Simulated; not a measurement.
# Cu: energies, forces and stress near the listed structure

How do energy, forces, pressure and gap of Cu change under random distortions, further strains and shifts, swapped elements, distortions that keep the symmetry? Each case is one self-consistent run.

Computed with an electronic-structure code (DFT PBE, scalar-relativistic, plane waves, PAW, unless a step's input says otherwise).

### Step 1. The structure to begin with

It takes space group P6_3/mmc (No. 194, hexagonal). Conventional cell: a = 2.534 Å, b = 2.534 Å, c = 4.113 Å, α = 90.00°, β = 90.00°, γ = 120.00°. Around Cu (site symmetry -6m2) lie 12 Cu at 2.52 to 2.53 Å.

As a file:

```cif
data_structure
_symmetry_space_group_name_H-M 'P6_3/mmc'
_symmetry_Int_Tables_number 194
_cell_length_a 2.5341
_cell_length_b 2.5341
_cell_length_c 4.1126
_cell_angle_alpha 90.000
_cell_angle_beta 90.000
_cell_angle_gamma 120.000
_cell_volume 22.87
loop_
_atom_site_label
_atom_site_type_symbol
_atom_site_symmetry_multiplicity
_atom_site_Wyckoff_symbol
_atom_site_fract_x
_atom_site_fract_y
_atom_site_fract_z
_atom_site_occupancy
Cu1 Cu 2 c 0.33333 0.66667 0.25000 1
```

The structure comes from the Materials Project (structure only).

### Step 2. A random distortion, cell strained

Against the listed cell: strain xx, yy, zz, yz, xz, xy = +1.0, -0.7, -0.3, +0.2, +0.3, +0.1 %; atoms moved by 0.15 Å root mean square, at most 0.15 Å.

input.yaml

```yaml
crystal:
  lattice:
    - [2.5594629775, 0.0035223944, 0.0084638829]
    - [-1.2766810057, 2.1777540468, -0.0006986482]
    - [0.0137359871, 0.0066212393, 4.0997809042]
  atoms:
    - { symbol: Cu, position: [0.3414620217, 0.7114312531, 0.2761247769] }
    - { symbol: Cu, position: [0.6585379783, 0.2885687469, 0.7238752231] }
basis:
  ecutwfc: 420
kpoints:
  mp_grid: { grid: [16, 16, 10] }
hamiltonian:
  xc: pbe
scf:
  occupations: { method: gaussian, width: 0.1 }
output:
  forces: true
  stress: true
  eigenvalues: true
```

The run is started by

```
$ dft run input.yaml --threads 1 --pin off --max-ram 1331MiB --backend cpu --events-out ev --progress --plain --runs-dir out
```

Standard output, shortened:

```text
Warning: RAYON_NUM_THREADS=1 ignored (pool sized by the plan → 1); use --threads N
[...]
Pseudopotentials: kind: paw
Pseudopotential: Cu, paw, valence charge 19, recommended cutoff 420 eV (normal), Cu.paw
Functional definition: PBE
[...]
Crystal: 2 atoms, lattice volume = 22.870 Å³
Basis set: ecut = 420 eV, 449 PW (Γ), exchange–correlation on 36×36×60 points (8 copies of the dense FFT grid, shifted against one another)
Bands: 23, of which v1, the nominal top of the filled ones, is band 19 counted from 1 (18 counted from 0)
Symmetry: 2 space group operations
Space group: P-1 (ITA 2), of the structure as read, at distance tolerance 2.8e-5 Å
k-points: 1284 of 2560
[...]
SCF iter   1: F=—  HF=-13250.035282 eV  |F-HF|=—  |Δ(HF+E_count)|=         —  Δρ=1.85e-3  dr2=4.09e-4  ethr=1.77e-3  ⟨swp⟩=5.2  Hψ=109217  notcnv=0
[...]
SCF iter   6: F=-13250.035711 eV  HF=-13250.035711 eV  |F-HF|=1.06e-8  |Δ(HF+E_count)|=   9.27e-8  Δρ=1.11e-5  dr2=1.81e-8  ethr=2.63e-10  ⟨swp⟩=3.4  Hψ=119373  notcnv=0
[...]
SCF converged after 6 iterations
Free energy (F): -13250.035711 eV
[...]
E sigma→0 (E₀):  -13250.033800 eV
Entropy (-TS):   -0.003823 eV (-1.911 meV/atom)
Fermi energy:    17.457898 eV
[...]
--- Forces (eV/Å), atoms counted from 1 ---
  atom   1  Cu     0.08300180    -0.55868235    -2.17831731
  atom   2  Cu    -0.08300180     0.55868235     2.17831731
[...]
--- Stress (GPa, compression-positive) ---
        5.819841       1.728793      -0.838682
        1.728793      14.863529       4.754585
       -0.838682       4.754586      20.520065
  P = ⅓ Tr σ = 13.7345 GPa (137.345 kbar)
--- Band table (eV; the first three rows and the last of 1284) ---
  k-point 0: bands = ["-95.2069", "-95.1783", "-52.6724", "-52.5464", "-52.5057", "-52.5006", "-52.4945", "-52.4898", "7.7839", "12.1287", "14.1834", "14.2997", "14.3977", "14.4116", "14.6078", "14.9261", "15.2224", "15.5473", "15.9673", "16.6202", "21.3865", "38.7845", "39.2342"]
[...]
```

Wall time 74 s (1 thread of an x86-64 CPU, shared host); peak memory 0.78 GiB.

### Step 3. A change within a subgroup

The change: strain xx, yy, zz, yz, xz, xy = +3.7, +2.7, +4.6, -0.5, -0.9, +0.9 %; atoms moved by 0.03 Å root mean square, at most 0.03 Å.

input.yaml

```yaml
crystal:
  lattice:
    - [2.6289479082, 0.0238965316, -0.0231109616]
    - [-1.2937789507, 2.2408883, 1.19264e-05]
    - [-0.0375066475, -0.0216321235, 4.3003509919]
  atoms:
    - { symbol: Cu, position: [0.3277079942, 0.6638540021, 0.2566484322] }
    - { symbol: Cu, position: [0.6722920058, 0.3361459979, 0.7433515678] }
basis:
  ecutwfc: 420
kpoints:
  mp_grid: { grid: [16, 16, 8] }
hamiltonian:
  xc: pbe
scf:
  occupations: { method: gaussian, width: 0.1 }
output:
  forces: true
  stress: true
  eigenvalues: true
```

The run is started by

```
$ dft run input.yaml --threads 1 --pin off --max-ram 1331MiB --backend cpu --events-out ev --progress --plain --runs-dir out
```

Standard output, shortened:

```text
Warning: 2 symmetry operations that the atoms keep within the bar at which the run's group was sought (crystal.symmetry.tolerance 1.0e-5, or twice it) were not taken beside the 2 unitary ones that the detection took (of a slab, those that keep its plane). If the more symmetric cell is [...]
Warning: RAYON_NUM_THREADS=1 ignored (pool sized by the plan → 1); use --threads N
[...]
[... 3 set-up lines as earlier in the session ...]
[...]
Crystal: 2 atoms, lattice volume = 25.465 Å³
Basis set: ecut = 420 eV, 525 PW (Γ), exchange–correlation on 36×36×60 points (8 copies of the dense FFT grid, shifted against one another)
Bands: 23, of which v1, the nominal top of the filled ones, is band 19 counted from 1 (18 counted from 0)
[... 1 set-up line as earlier in the session ...]
Space group: P-1 (ITA 2), of the structure as read, at distance tolerance 2.9e-5 Å
k-points: 1028 of 2048
[...]
SCF iter   1: F=—  HF=-13250.280335 eV  |F-HF|=—  |Δ(HF+E_count)|=         —  Δρ=1.25e-3  dr2=1.70e-4  ethr=1.77e-3  ⟨swp⟩=4.6  Hψ=86194  notcnv=0
[...]
SCF iter   6: F=-13250.280687 eV  HF=-13250.280687 eV  |F-HF|=2.74e-9  |Δ(HF+E_count)|=   1.18e-8  Δρ=8.65e-6  dr2=6.58e-9  ethr=2.21e-10  ⟨swp⟩=3.4  Hψ=93623  notcnv=0
[...]
SCF converged after 6 iterations
Free energy (F): -13250.280687 eV
[...]
E sigma→0 (E₀):  -13250.278127 eV
Entropy (-TS):   -0.005119 eV (-2.559 meV/atom)
Fermi energy:    15.154157 eV
[...]
--- Forces (eV/Å), atoms counted from 1 ---
  atom   1  Cu    -0.00586914    -0.00338065    -0.27861693
  atom   2  Cu     0.00586914     0.00338065     0.27861693
[...]
--- Stress (GPa, compression-positive) ---
       -7.168209      -0.551433       0.475816
       -0.551433      -6.531435       0.274510
        0.475817       0.274511      -7.262136
  P = ⅓ Tr σ = -6.9873 GPa (-69.873 kbar)
--- Band table (eV; the first three rows and the last of 1028) ---
  k-point 0: bands = ["-97.1786", "-97.1691", "-54.5862", "-54.5223", "-54.5163", "-54.5106", "-54.5077", "-54.5029", "6.3580", "10.5082", "12.4000", "12.4056", "12.5557", "12.6001", "12.7125", "12.9224", "12.9760", "13.5927", "13.6081", "14.3315", "18.5012", "35.2273", "36.2049"]
[...]
```

Wall time 59 s (1 thread of an x86-64 CPU, shared host); peak memory 0.72 GiB.

Sizes of the forces (eV/Å): Cu1 0.28, Cu2 0.28.

### Step 4. Substitution of an element, cell strained: Cu → V, first probe

The change: V takes all sites of Cu, and lengths are scaled by 1.095 as a first guess of the size; strain xx, yy, zz, yz, xz, xy = -1.3, -1.3, +1.7, +0.0, +0.0, +0.0 %.

input.yaml

```yaml
crystal:
  lattice:
    - [2.7390393191, 0.0, 0.0]
    - [-1.3695196595, 2.3720776323, 0.0]
    - [0.0, 0.0, 4.5803252919]
  atoms:
    - { symbol: V, position: [0.33333333, 0.66666667, 0.25], spin: 2.0 }
    - { symbol: V, position: [0.66666667, 0.33333333, 0.75], spin: 2.0 }
basis:
  ecutwfc: 420
kpoints:
  mp_grid: { grid: [9, 9, 4] }
hamiltonian:
  xc: pbe
scf:
  occupations: { method: gaussian, width: 0.1 }
  lower_state_search: "off"
output:
  forces: true
  stress: true
  eigenvalues: true
  populations: true
magnetization:
  spin_polarized: true
```

The run is started by

```
$ dft run input.yaml --threads 1 --pin off --max-ram 1331MiB --backend cpu --events-out ev --progress --plain --runs-dir out
```

Standard output, shortened:

```text
Warning: RAYON_NUM_THREADS=1 ignored (pool sized by the plan → 1); use --threads N
[...]
[... 1 set-up line as earlier in the session ...]
Pseudopotential: V, paw, valence charge 13, recommended cutoff 420 eV (normal), V.paw
[... 1 set-up line as earlier in the session ...]
[...]
Crystal: 2 atoms, lattice volume = 29.759 Å³
Basis set: ecut = 420 eV, 585 PW (Γ), exchange–correlation on 40×40×64 points (8 copies of the dense FFT grid, shifted against one another)
Bands: 19, of which v1, the nominal top of the filled ones, is band 13 counted from 1 (12 counted from 0)
Symmetry: 24 space group operations
Space group: P63/mmc (ITA 194), of the structure as read, at distance tolerance 3.1e-5 Å
Magnetic group: BNS 194.263 (UNI 1493), of the structure as read, at distance tolerance 3.1e-5 Å
k-points: 36 of 324
[...]
Starting moments: Σ|m| = 4 μB on 2 of 2 sites
[...]
SCF iter   1: F=—  HF=-5823.990277 eV  |F-HF|=—  |Δ(HF+E_count)|=         —  Δρ=1.20e-1 (↑1.20e-1 ↓5.69e-2)  dr2=1.53e0  dr2_m=2.02e0  M=2.318 μB ∫|m|=2.318 μB  β_m=0.30  ethr=3.10e-3  ⟨swp⟩=3.6  Hψ=4950  notcnv=0
[...]
WARN: the starting moments were not kept: the SCF closed with an absolute magnetisation of 5.4e-6 μB, where they sum to 4 μB in size (2 sites). That is at most 0.1 of that sum. Measured as dr2_m measures the in/out step, that magnetisation stands 5.0e-12 eV from none, at or under the [...]
Spin contamination: 0.0000 ħ² per cell (⟨S²⟩ above its minimum at these occupations)
Per-site moments (μB) at R_I (Å): [(4.709582944665159e-7, 1.1298537191275517), (4.709582944474136e-7, 1.1298537191275517)]
Free energy (F): -5824.207101 eV
[...]
E sigma→0 (E₀):  -5824.196910 eV
Entropy (-TS):   -0.020382 eV (-10.191 meV/atom)
Fermi energy:    15.055697 eV
[...]
--- Forces (eV/Å), atoms counted from 1 ---
  atom   1  V     -0.00000000    -0.00000000    -0.00000000
  atom   2  V      0.00000000     0.00000000     0.00000000
[...]
--- Stress (GPa, compression-positive) ---
      -13.856807      -0.000000      -0.000000
       -0.000000     -13.856807      -0.000000
       -0.000000      -0.000000      -5.154086
  P = ⅓ Tr σ = -10.9559 GPa (-109.559 kbar)
--- Band table (eV; the first three rows and the last of 72) ---
  k-point 0 ↑: bands = ["-49.0470", "-48.9347", "-23.0936", "-22.5749", "-22.5749", "-22.5006", "-22.5006", "-22.4738", "8.3464", "11.8730", "15.0500", "15.2614", "15.2614", "15.4119", "15.6533", "15.6533", "16.3603", "16.3603", "17.6379"]
[...]
--- Löwdin populations: 2 sites ---
  site symbol       q [e]    m [muB]
     0      V     12.8490     0.0000
     1      V     12.8490     0.0000
  spilling = 0.011613 (of n_electrons = 26.000000)
```

It took 14 s on 1 thread of an x86-64 CPU, shared host; peak memory 0.32 GiB.

By site:

| atom | Löwdin electrons |
| --- | --- |
| V1 | 12.85 |
| V2 | 12.85 |

The Löwdin counts miss 0.30 of the 26 electrons, which the atomic orbitals do not span, so they are no charges.

(Part 1 of 2 ends here.)
